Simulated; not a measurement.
# EuCo2Ge2 under changes of volume

One of the cells (16.581 Å³/atom); the others are scaled copies at fixed shape and fractional positions:

```
CELL_PARAMETERS angstrom
-1.98628 1.98628 5.25349
1.98628 -1.98628 5.25349
1.98628 1.98628 -5.25349
ATOMIC_POSITIONS crystal
Eu 0.00000 0.00000 0.00000
Ge 0.63616 0.63616 0.00000
Ge 0.36384 0.36384 0.00000
Co 0.25000 0.75000 0.50000
Co 0.75000 0.25000 0.50000
```

The cell is a database's computed one.

| Item | Value |
| --- | --- |
| Program | unnamed code |
| Functional | PBEsol |
| Potentials or basis | built-in PAW |
| Cutoff | 420 eV (not typed: the program's choice for these potentials) |
| k mesh | 9 × 9 × 9 |
| Occupations | fermi-dirac, width 0.05 eV |
| Spin | collinear spin, ferromagnetic start |
| Starting moments | [7.0, 0.0, 0.0, 2.0, 2.0] μB |

```tsv
volume (Å³/atom)	energy over the lowest point (meV/atom)	pressure (GPa)	moment (μB per cell)	largest force (eV/Å)
15.586	7.06	4.7	6.91	0.781
15.918	0.58	1.7	6.92	0.574
16.250	0.00	-1.0	6.92	0.383
16.581	?	?	?	?
16.913	13.98	-5.5	6.93	0.043
17.245	27.43	-7.4	6.93	0.108
17.576	44.56	-9.1	6.93	0.248
```

What does the run at 16.581 Å³/atom give?

Energy over the lowest point 4.66 meV/atom; pressure -3.4 GPa; moment 6.93 μB per cell; largest force 0.207 eV/Å.

Worked out: A Birch-Murnaghan fit of order 3 (a polynomial in V^(-2/3)) to the other rows has its minimum at 16.12 Å³/atom with B0 = V·E''(V) = 129 GPa and B' = 4.7 at fixed shape and positions, which overstates the stiffness. It gives 4.65 meV/atom at 16.581 Å³/atom, against the run's 4.66, and -dE/dV = -3.4 GPa, against -3.4. 

Energies are extrapolated to zero smearing.

Caveats: without U or exact exchange the f levels are misplaced, which can shift volumes; the PAW data sets come from PBE, with cores solved anew for the run's functional, which leaves a small shift of forces and pressure.

Time and hardware: 7 timed runs behind this (PBEsol single point; inputs of 5 atoms) took 44 to 49 s of wall time each (median 46 s), on one thread of Intel Xeon at 2.3 GHz. Launch command: `dft run input.yaml --threads 1 --pin off --max-ram 3584MiB --backend cpu --events-out ev --progress --plain --runs-dir out`. The hosts were shared, and the program was a development build.
